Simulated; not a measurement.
**Nb2O5: field gradients as cell or settings change**

Aim: follow the field gradients at the nuclei of Nb2O5 through further changes. The cell is a COD entry. Planned: ions relaxed at fixed cell; a check of preconditioner with chi_scale; functional r2SCAN at the relaxed positions; a check of xc_grid with lower_state_search.

Method: DFT, PBE, plane-wave PAW, default files, scalar-relativistic, frozen cores, as far as a step names no other.

## 1. Starting point

The structure is monoclinic, space group C2/c (No. 15). The conventional cell has a = 12.730 Å, b = 4.880 Å, c = 5.560 Å, α = 90.00°, β = 105.05°, γ = 90.00°. Around Nb (site symmetry 1) lie 6 O at 1.81 to 2.19 Å. O (site symmetry 1) is surrounded by 2 Nb at 1.81 to 2.06 Å. Around O (site symmetry 1) lie 3 Nb at 1.94 to 2.19 Å. Around O (site symmetry 2) lie 2 Nb at 1.91 Å.

Coordinates:

```
Nb O
1.0
     6.36500   -2.44000    0.00000
     6.36500    2.44000    0.00000
    -1.44372    0.00000    5.36929
Nb O
4 10
Direct
  0.37800 0.90200 0.74900
  0.09800 0.62200 0.75100
  0.62200 0.09800 0.25100
  0.90200 0.37800 0.24900
  0.44300 0.33500 0.53100
  0.66500 0.55700 0.96900
  0.55700 0.66500 0.46900
  0.33500 0.44300 0.03100
  0.72100 0.86900 0.87500
  0.13100 0.27900 0.62500
  0.27900 0.13100 0.12500
  0.86900 0.72100 0.37500
  0.09900 0.90100 0.75000
  0.90100 0.09900 0.25000
```

The earlier run gave: gap on the mesh 2.68 eV, largest force 0.390 eV/Å, pressure 5.6 GPa.

The printed gradients, by site:

| site | atoms | first shell | V_zz (10²¹ V/m²) | η | C_Q (MHz) |
| --- | --- | --- | --- | --- | --- |
| Nb | 1, 2, 3, 4 | 6 O at 1.81–2.19 Å | 6.49 | 0.49 | -50.2 (⁹³Nb) |
| O5 | 5, 6, 7, 8 | 2 Nb at 1.81–2.06 Å, angle 154° | 1.13 | 0.88 | -0.701 (¹⁷O) |
| O9 | 9, 10, 11, 12 | 3 Nb at 1.94–2.19 Å | -3.49 | 0.26 | 2.16 (¹⁷O) |
| O13 | 13, 14 | 2 Nb at 1.91 Å, angle 138°; also 2 Nb at 3.32 Å | -2.11 | 0.92 | 1.30 (¹⁷O) |

C_Q = eQV_zz/h, which is 24.18 MHz for Q = 1 b and V_zz = 10²¹ V/m²; η = (V_xx − V_yy)/V_zz. Quadrupole moments are those of Pyykkö's year-2017 table.

## 2. Ions relaxed at fixed cell

Contents of input.yaml:

```yaml
crystal:
  lattice:
    - [6.365, -2.44, 0.0]
    - [6.365, 2.44, 0.0]
    - [-1.44372, 0.0, 5.36929]
  atoms:
    - { symbol: Nb, position: [0.378, 0.902, 0.749] }
    - { symbol: Nb, position: [0.098, 0.622, 0.751] }
    - { symbol: Nb, position: [0.622, 0.098, 0.251] }
    - { symbol: Nb, position: [0.902, 0.378, 0.249] }
    - { symbol: O, position: [0.443, 0.335, 0.531] }
    - { symbol: O, position: [0.665, 0.557, 0.969] }
    - { symbol: O, position: [0.557, 0.665, 0.469] }
    - { symbol: O, position: [0.335, 0.443, 0.031] }
    - { symbol: O, position: [0.721, 0.869, 0.875] }
    - { symbol: O, position: [0.131, 0.279, 0.625] }
    - { symbol: O, position: [0.279, 0.131, 0.125] }
    - { symbol: O, position: [0.869, 0.721, 0.375] }
    - { symbol: O, position: [0.099, 0.901, 0.75] }
    - { symbol: O, position: [0.901, 0.099, 0.25] }
kpoints:
  mp_grid: { grid: [5, 5, 5] }
scf:
  occupations: { method: fermi_dirac, width: 0.02 }
hamiltonian:
  xc: pbe
  pseudopotentials: { kind: paw, frozen_core: stored }
output:
  forces: true
  stress: true
  populations: true
  efg: { quadrupole_moments_barn: { Nb: -0.32, O: -0.02558 } }
relax:
  f_tol: 0.02
  max_steps: 60
```

Launch:

```
> dft run input.yaml --threads 4 --pin off --max-ram 8192MiB --backend cpu --events-out ev --progress --plain --runs-dir out
```

Output:

```text
Warning: output.stress: scf.convergence.dr2_threshold = 1e-7 eV (the SCF's general default) is looser than the 1.4e-9 eV advised for a printed stress (1e-10 eV for each atom of the cell: 14). What an SCF threshold leaves in a stress goes as its square root, and in the free energy as the threshold itself, and one threshold admits the most on a small cell: of the crystals measured, under no hybrid functional and no lock of the moments, on runs that ended without the residual-converged pass, on stresses that held no estimate of that error, the worst erred by over 100 MPa in a component at 1e-7 eV an atom and by under 5 at 1e-10. Every solve of this run answers to scf.convergence.dr2_threshold, and the tensor of one is reported: a single SCF on the reported geometry and on this run's grids (its basis.xc_grid and basis.ecutrho_ratio typed), with scf.convergence.dr2_threshold at 1.4e-9 eV or tighter, prints it and tightens no other solve. Else set scf.convergence.dr2_threshold to 1.4e-9 eV or tighter. The threshold is an SCF's pass mark: one that does not reach it within its budget of iterations ends unconverged, or closes short of it on a stop that the run arms, and scf.convergence.dr2_threshold's page says what that costs each kind of run
Warning: RAYON_NUM_THREADS=4 ignored (pool sized by the plan → 4); use --threads N
Nb: output.efg is read without spin–orbit coupling, which moves field gradients at and beside such atoms by some per cent and up to a factor of two; PAW files take it under magnetization.noncollinear and magnetization.spin_orbit
Engine: dft, x86_64-unknown-linux-gnu
Pseudopotentials: kind: paw
Pseudopotential: Nb, paw, valence charge 13, recommended cutoff 420 eV (normal), Nb.paw
Pseudopotential: O, paw, valence charge 6, recommended cutoff 420 eV (normal), O.paw
Functional definition: PBE
  parameter kappa = 0.804
  parameter beta = 0.06672455060314922
  exchange = pbe_x(kappa = kappa, mu = beta*pi^2/3)
  correlation = pbe_c(beta = beta)
Crystal: 14 atoms, lattice volume = 166.777 Å³
Basis set: ecut = 420 eV, 3265 PW (Γ), exchange–correlation on 96×96×80 points (8 copies of the dense FFT grid, shifted against one another)
Bands: 70, of which v1, the nominal top of the filled ones, is band 56 counted from 1 (55 counted from 0)
Symmetry: 4 space group operations
Space group: C2/c (ITA 15), of the structure as read, at distance tolerance 5.5e-5 Å
k-points: 39 of 125
Non-local potential: Nb, projectors of the file, l = 0: 3, l = 1: 2, l = 2: 2, l = 3: 1
Non-local potential: O, projectors of the file, l = 0: 2, l = 1: 2, l = 2: 1
PAW form: soft (Blöchl's): semilocal exchange-correlation on the pseudo side does not see the compensation charge
PAW one-centre angular grid: Nb, 590 points (default); XC on 64 Gauss nodes
PAW one-centre angular grid: O, 110 points (default); XC on 64 Gauss nodes
Initial density: superposition of atomic densities (neutral atoms: chi_scale 0, normalization atom), corrected by the library's trained network
Initial wavefunctions: pseudopotential atomic-orbital guess
Functional: x = pbe(κ = 0.804, μ = 0.2195149727645171), c = pbe(β = 0.06672455060314922)
SCF iter   1: F=—  HF=-23895.724984 eV  |F-HF|=—  |Δ(HF+E_count)|=         —  Δρ=5.51e-3  dr2=4.32e-2  ethr=1.77e-3  ⟨swp⟩=6.0  Hψ=10073  notcnv=0  defer=74
preconditioner: auto → Resta (q_TF=auto, 2.553 Å⁻¹)  ε∞=6.8  [insulator: Δε(μ)=2.630 eV  Ē_g=10.647 eV  σ=0.020 eV  W_gap=1.00  n_scr=40 (ndim 8)  ℏωp=25.7 eV  f_vac=0.042  D(μ)=0.00/eV (n_scr^D=0)  ε∞_Penn≈6.8]
SCF iter   2: F=—  HF=-23895.722832 eV  |F-HF|=—  |Δ(HF+E_count)|=   2.15e-3  Δρ=2.93e-3  dr2=7.03e-3  ethr=3.86e-5  ⟨swp⟩=2.0  Hψ=4634  notcnv=0  defer=293
SCF iter   3: F=—  HF=-23895.722670 eV  |F-HF|=—  |Δ(HF+E_count)|=   1.62e-4  Δρ=1.38e-3  dr2=1.50e-3  ethr=6.28e-6  ⟨swp⟩=2.0  Hψ=3982  notcnv=0  defer=293
SCF iter   4: F=—  HF=-23895.723174 eV  |F-HF|=—  |Δ(HF+E_count)|=   5.04e-4  Δρ=3.89e-4  dr2=2.27e-4  ethr=1.34e-6  ⟨swp⟩=2.5  Hψ=3864  notcnv=0  defer=293
SCF iter   5: F=—  HF=-23895.723194 eV  |F-HF|=—  |Δ(HF+E_count)|=   1.97e-5  Δρ=1.24e-4  dr2=2.98e-5  ethr=2.03e-7  ⟨swp⟩=2.0  Hψ=3793  notcnv=0  defer=293
SCF iter   6: F=-23895.723200 eV  HF=-23895.723199 eV  |F-HF|=8.21e-7  |Δ(HF+E_count)|=   5.88e-6  Δρ=3.79e-5  dr2=2.89e-6  ethr=8.93e-9  ⟨swp⟩=4.0  Hψ=8579  notcnv=0
SCF 1 converged in 6 iterations: F = -23895.723200 eV  dr2 = 2.89e-6
relax step   1: F+E_penalty+E_count = -23895.72320031 eV  Δ(F+E_penalty+E_count) = +0.000e0 eV  max|allowed force component| = 3.353e-1 eV/Å  Δτ_max = 0.0000 Å  (6 SCF iters, dr2 threshold 1.00e-5 eV, accepted)
[... 11 lines left out ...]
relax step   2: F+E_penalty+E_count = -23895.74948243 eV  Δ(F+E_penalty+E_count) = -2.628e-2 eV  max|allowed force component| = 1.295e-1 eV/Å  Δτ_max = 0.0405 Å  (6 SCF iters, dr2 threshold 7.03e-6 eV, accepted)
[... 7 lines left out ...]
relax step   3: F+E_penalty+E_count = -23895.75319531 eV  Δ(F+E_penalty+E_count) = -3.713e-3 eV  max|allowed force component| = 5.335e-2 eV/Å  Δτ_max = 0.0059 Å  (5 SCF iters, dr2 threshold 1.05e-6 eV, accepted)
[... 8 lines left out ...]
relax step   4: F+E_penalty+E_count = -23895.75465337 eV  Δ(F+E_penalty+E_count) = -1.458e-3 eV  max|allowed force component| = 2.686e-2 eV/Å  Δτ_max = 0.0061 Å  (6 SCF iters, dr2 threshold 4.24e-7 eV, accepted)
[... 8 lines left out ...]
relax step   5: F+E_penalty+E_count = -23895.75481214 eV  Δ(F+E_penalty+E_count) = -1.588e-4 eV  max|allowed force component| = 9.480e-3 eV/Å  Δτ_max = 0.0034 Å  (6 SCF iters, accepted)
NSCF: frozen V_eff on 39 k-points
the band table was solved once a step of the walk had ended and its energy, with any forces and stress, was formed, with the checks that follow a solve (12694 applications of the Hamiltonian). They found nothing against the state; the energy, forces and stress were not computed again (output.eigenvalues in the input reference)
SCF converged after 6 iterations
Free energy (F): -23895.754812 eV
Harris-Foulkes:  -23895.754812 eV  (|F-HF|=1.35e-8)
Internal energy: -23895.754812 eV  (E = F + TS)
E sigma→0 (E₀):  -23895.754812 eV
Fermi energy:    9.817232 eV
--- Per-component energies (eV) ---
  E_band       = -703.839318
  E_kinetic    = 3327.644030
  E_local      = -7422.116055  (includes V_loc(G=0)·N_el)
  E_nonlocal   = 938.124379
  E_hartree    = 2512.056769
  E_xc         = -1439.785022
  E_vxc        = -1792.301404  (∫ρ·V_xc dr)
  E_paw        = -13867.796929  (= ΣΔE_a)
  E_vpaw       = -779.327663  (= ΣTr[D̂ρ^β])
  E_aug_tail   = 0.024599  (compensation charges beyond the density's cutoff)
  E_ewald      = -7943.906582
  E_smearing   = -0.000000  (= −TS)
  E_closure    = 0.000000  (closes the sum)
  Σ components = -23895.754812   (vs F -23895.754812, Δ=0.00e0)
--- Forces (eV/Å), atoms counted from 1 ---
  atom   1  Nb     0.00501136     0.00336172     0.00948016
  atom   2  Nb    -0.00501136     0.00336172    -0.00948016
  atom   3  Nb    -0.00501136    -0.00336172    -0.00948016
  atom   4  Nb     0.00501136    -0.00336172     0.00948016
  atom   5  O      0.00090108     0.00271045     0.00547827
  atom   6  O     -0.00090108     0.00271045    -0.00547827
  atom   7  O     -0.00090108    -0.00271045    -0.00547827
  atom   8  O      0.00090108    -0.00271045     0.00547827
  atom   9  O     -0.00379384     0.00045098    -0.00032044
  atom  10  O      0.00379384     0.00045098     0.00032044
  atom  11  O      0.00379384    -0.00045098     0.00032044
  atom  12  O     -0.00379384    -0.00045098    -0.00032044
  atom  13  O      0.00000000     0.00010995     0.00000000
  atom  14  O      0.00000000    -0.00010995     0.00000000
  max |Σ_I F_I| component: 1.73e-18 eV/Å
--- Stress (GPa, compression-positive) ---
        5.705797       0.000000      -0.054221
        0.000000       4.926178       0.000000
       -0.054221       0.000000       4.789325
  P = ⅓ Tr σ = 5.1404 GPa (51.404 kbar)
--- PAW observables at the nuclei: V_zz in 10²¹ V/m², potentials from the cell's mean, atoms counted from 1 ---
  atom   1  Nb V_zz =    +6.088745   η = 0.4636   by run symmetry: allowed   C_q = -47.1121 MHz
            electrostatic potential = -6134.134944 V   contact ρ = none
  atom   2  Nb V_zz =    +6.088745   η = 0.4636   by run symmetry: allowed   C_q = -47.1121 MHz
            electrostatic potential = -6134.134944 V   contact ρ = none
  atom   3  Nb V_zz =    +6.088745   η = 0.4636   by run symmetry: allowed   C_q = -47.1121 MHz
            electrostatic potential = -6134.134944 V   contact ρ = none
  atom   4  Nb V_zz =    +6.088745   η = 0.4636   by run symmetry: allowed   C_q = -47.1121 MHz
            electrostatic potential = -6134.134944 V   contact ρ = none
  atom   5  O  V_zz =    +1.297353   η = 0.6122   by run symmetry: allowed   C_q = -0.8024 MHz
            electrostatic potential = -625.276576 V   contact ρ = none
  atom   6  O  V_zz =    +1.297353   η = 0.6122   by run symmetry: allowed   C_q = -0.8024 MHz
            electrostatic potential = -625.276576 V   contact ρ = none
  atom   7  O  V_zz =    +1.297353   η = 0.6122   by run symmetry: allowed   C_q = -0.8024 MHz
            electrostatic potential = -625.276576 V   contact ρ = none
  atom   8  O  V_zz =    +1.297353   η = 0.6122   by run symmetry: allowed   C_q = -0.8024 MHz
            electrostatic potential = -625.276576 V   contact ρ = none
  atom   9  O  V_zz =    -3.478537   η = 0.3134   by run symmetry: allowed   C_q = +2.1516 MHz
            electrostatic potential = -625.164246 V   contact ρ = none
  atom  10  O  V_zz =    -3.478537   η = 0.3134   by run symmetry: allowed   C_q = +2.1516 MHz
            electrostatic potential = -625.164246 V   contact ρ = none
  atom  11  O  V_zz =    -3.478537   η = 0.3134   by run symmetry: allowed   C_q = +2.1516 MHz
            electrostatic potential = -625.164246 V   contact ρ = none
  atom  12  O  V_zz =    -3.478537   η = 0.3134   by run symmetry: allowed   C_q = +2.1516 MHz
            electrostatic potential = -625.164246 V   contact ρ = none
  atom  13  O  V_zz =    -2.207359   η = 0.8956   by run symmetry: allowed   C_q = +1.3653 MHz
            electrostatic potential = -625.162451 V   contact ρ = none
  atom  14  O  V_zz =    -2.207359   η = 0.8956   by run symmetry: allowed   C_q = +1.3653 MHz
            electrostatic potential = -625.162451 V   contact ρ = none
--- Band table (eV; the first three rows and the last of 39) ---
  k-point 0: bands = ["-46.0600", "-46.0415", "-46.0408", "-46.0370", "-22.4643", "-22.4360", "-22.4328", "-22.4107", "-22.3489", "-22.2809", "-22.1924", "-22.1480", "-22.1479", "-22.1336", "-22.1146", "-22.0860", "-9.0728", "-8.3836", "-8.3126", "-8.1509", "-7.7929", "-7.6706", "-7.4176", "-7.2338", "-7.1693", "-7.1481", "3.2808", "3.3746", "3.7473", "3.7955", "4.0461", "4.0663", "4.1306", "4.3899", "4.5163", "5.1301", "5.1659", "5.3093", "5.3278", "6.1551", "6.2227", "6.3399", "6.7331", "6.7348", "6.9058", "6.9453", "6.9742", "7.0707", "7.2542", "7.3137", "7.5463", "7.7139", "7.7878", "7.9007", "8.0469", "8.4436", "11.7466", "11.7977", "12.0963", "12.2386", "12.3432", "12.5007", "12.7499", "13.0100", "13.1820", "13.3593", "13.9637", "14.3194", "15.0436", "15.5331"]
[... 3 lines left out ...]
--- Relaxed structure (5 steps of the walk, 5 accepted, 0 SCFs on fresh bases) ---
  F+E_penalty+E_count = -23895.75481214 eV   max|allowed force component| = 9.480e-3 eV/Å
  atoms:
    - { symbol: Nb, position: [0.38099436783230184, 0.8982385727491544, 0.7479010087153546] }
    - { symbol: Nb, position: [0.10176142725084592, 0.6190056321676983, 0.7520989912846456] }
    - { symbol: Nb, position: [0.6190056321676982, 0.10176142725084586, 0.25209899128464536] }
    - { symbol: Nb, position: [0.8982385727491544, 0.38099436783230184, 0.24790100871535467] }
    - { symbol: O, position: [0.44846871518088643, 0.33591522933542023, 0.5333596249927965] }
    - { symbol: O, position: [0.66408477066458, 0.5515312848191136, 0.9666403750072035] }
    - { symbol: O, position: [0.5515312848191136, 0.6640847706645798, 0.4666403750072035] }
    - { symbol: O, position: [0.3359152293354202, 0.4484687151808864, 0.03335962499279657] }
    - { symbol: O, position: [0.7219989364387611, 0.8665039223584063, 0.8718169940792768] }
    - { symbol: O, position: [0.13349607764159374, 0.278001063561239, 0.6281830059207233] }
    - { symbol: O, position: [0.278001063561239, 0.1334960776415937, 0.12818300592072326] }
    - { symbol: O, position: [0.8665039223584063, 0.7219989364387611, 0.37181699407927676] }
    - { symbol: O, position: [0.09711741388531227, 0.9028825861146877, 0.7500000000000001] }
    - { symbol: O, position: [0.9028825861146877, 0.09711741388531228, 0.25] }
--- Löwdin populations: 14 sites ---
  site symbol       q [e]
     0     Nb     11.4439
     1     Nb     11.4439
     2     Nb     11.4439
     3     Nb     11.4439
     4      O      6.4947
     5      O      6.4947
     6      O      6.4947
     7      O      6.4947
     8      O      6.6524
     9      O      6.6524
    10      O      6.6524
    11      O      6.6524
    12      O      6.5385
    13      O      6.5385
  spilling = 0.004990 (of n_electrons = 112.000000)
```

It took 31 s on 4 threads of Intel Xeon Platinum 8488C (Sapphire Rapids), shared host; peak memory 0.87 GiB.

The steps of the relaxation:

| step | energy change (eV) | largest force component (eV/Å) |
| --- | --- | --- |
| 1 | 0.0000 | 0.335 |
| 2 | -0.0263 | 0.129 |
| 3 | -0.0300 | 0.053 |
| 4 | -0.0315 | 0.027 |
| 5 | -0.0316 | 0.009 |

Atom 7 and its like (O) moved farthest, 0.041 Å; the mean move was 0.024 Å.

At the end: gap on the mesh 2.73 eV, largest force 0.011 eV/Å, pressure 5.1 GPa.

Beside the values of step 1 (V_zz in 10²¹ V/m²):

| site | atoms | V_zz, step 1 | V_zz, step 2 | η, step 1 | η, step 2 |
| --- | --- | --- | --- | --- | --- |
| Nb | 1, 2, 3, … | 6.49 | 6.09 | 0.49 | 0.46 |
| O5 | 5, 6, 7, … | 1.13 | 1.30 | 0.88 | 0.61 |
| O9 | 9, 10, 11, … | -3.49 | -3.48 | 0.26 | 0.31 |
| O13 | 13, 14 | -2.11 | -2.21 | 0.92 | 0.90 |

Like atoms gathered into sites:

| site | atoms | first shell | V_zz (10²¹ V/m²) | η | C_Q (MHz) |
| --- | --- | --- | --- | --- | --- |
| Nb | 1, 2, 3, 4 | 6 O at 1.80–2.22 Å | 6.09 | 0.46 | -47.1 (⁹³Nb) |
| O5 | 5, 6, 7, 8 | 2 Nb at 1.80–2.06 Å, angle 152° | 1.30 | 0.61 | -0.802 (¹⁷O) |
| O9 | 9, 10, 11, 12 | 3 Nb at 1.95–2.22 Å | -3.48 | 0.31 | 2.15 (¹⁷O) |
| O13 | 13, 14 | 2 Nb at 1.91 Å, angle 137°; also 2 Nb at 3.32 Å | -2.21 | 0.90 | 1.37 (¹⁷O) |

Direction of the V_zz axis (Cartesian unit vector):

| site | atom | x | y | z |
| --- | --- | --- | --- | --- |
| Nb | 1 | 0.49 | -0.42 | 0.77 |
| O5 | 5 | -0.53 | 0.81 | 0.26 |
| O9 | 9 | 0.39 | 0.70 | -0.60 |
| O13 | 13 | -0.42 | 0.00 | 0.91 |

The sizes of the gradients above 0.15 moved by 6 % in the median, 15 % at the site that moves most (small gradients counted from 0.15; O5, 1.13 to 1.30). With rigid cores the core electrons don't respond to the crystal's field.

(Continued in part 2 of 4.)
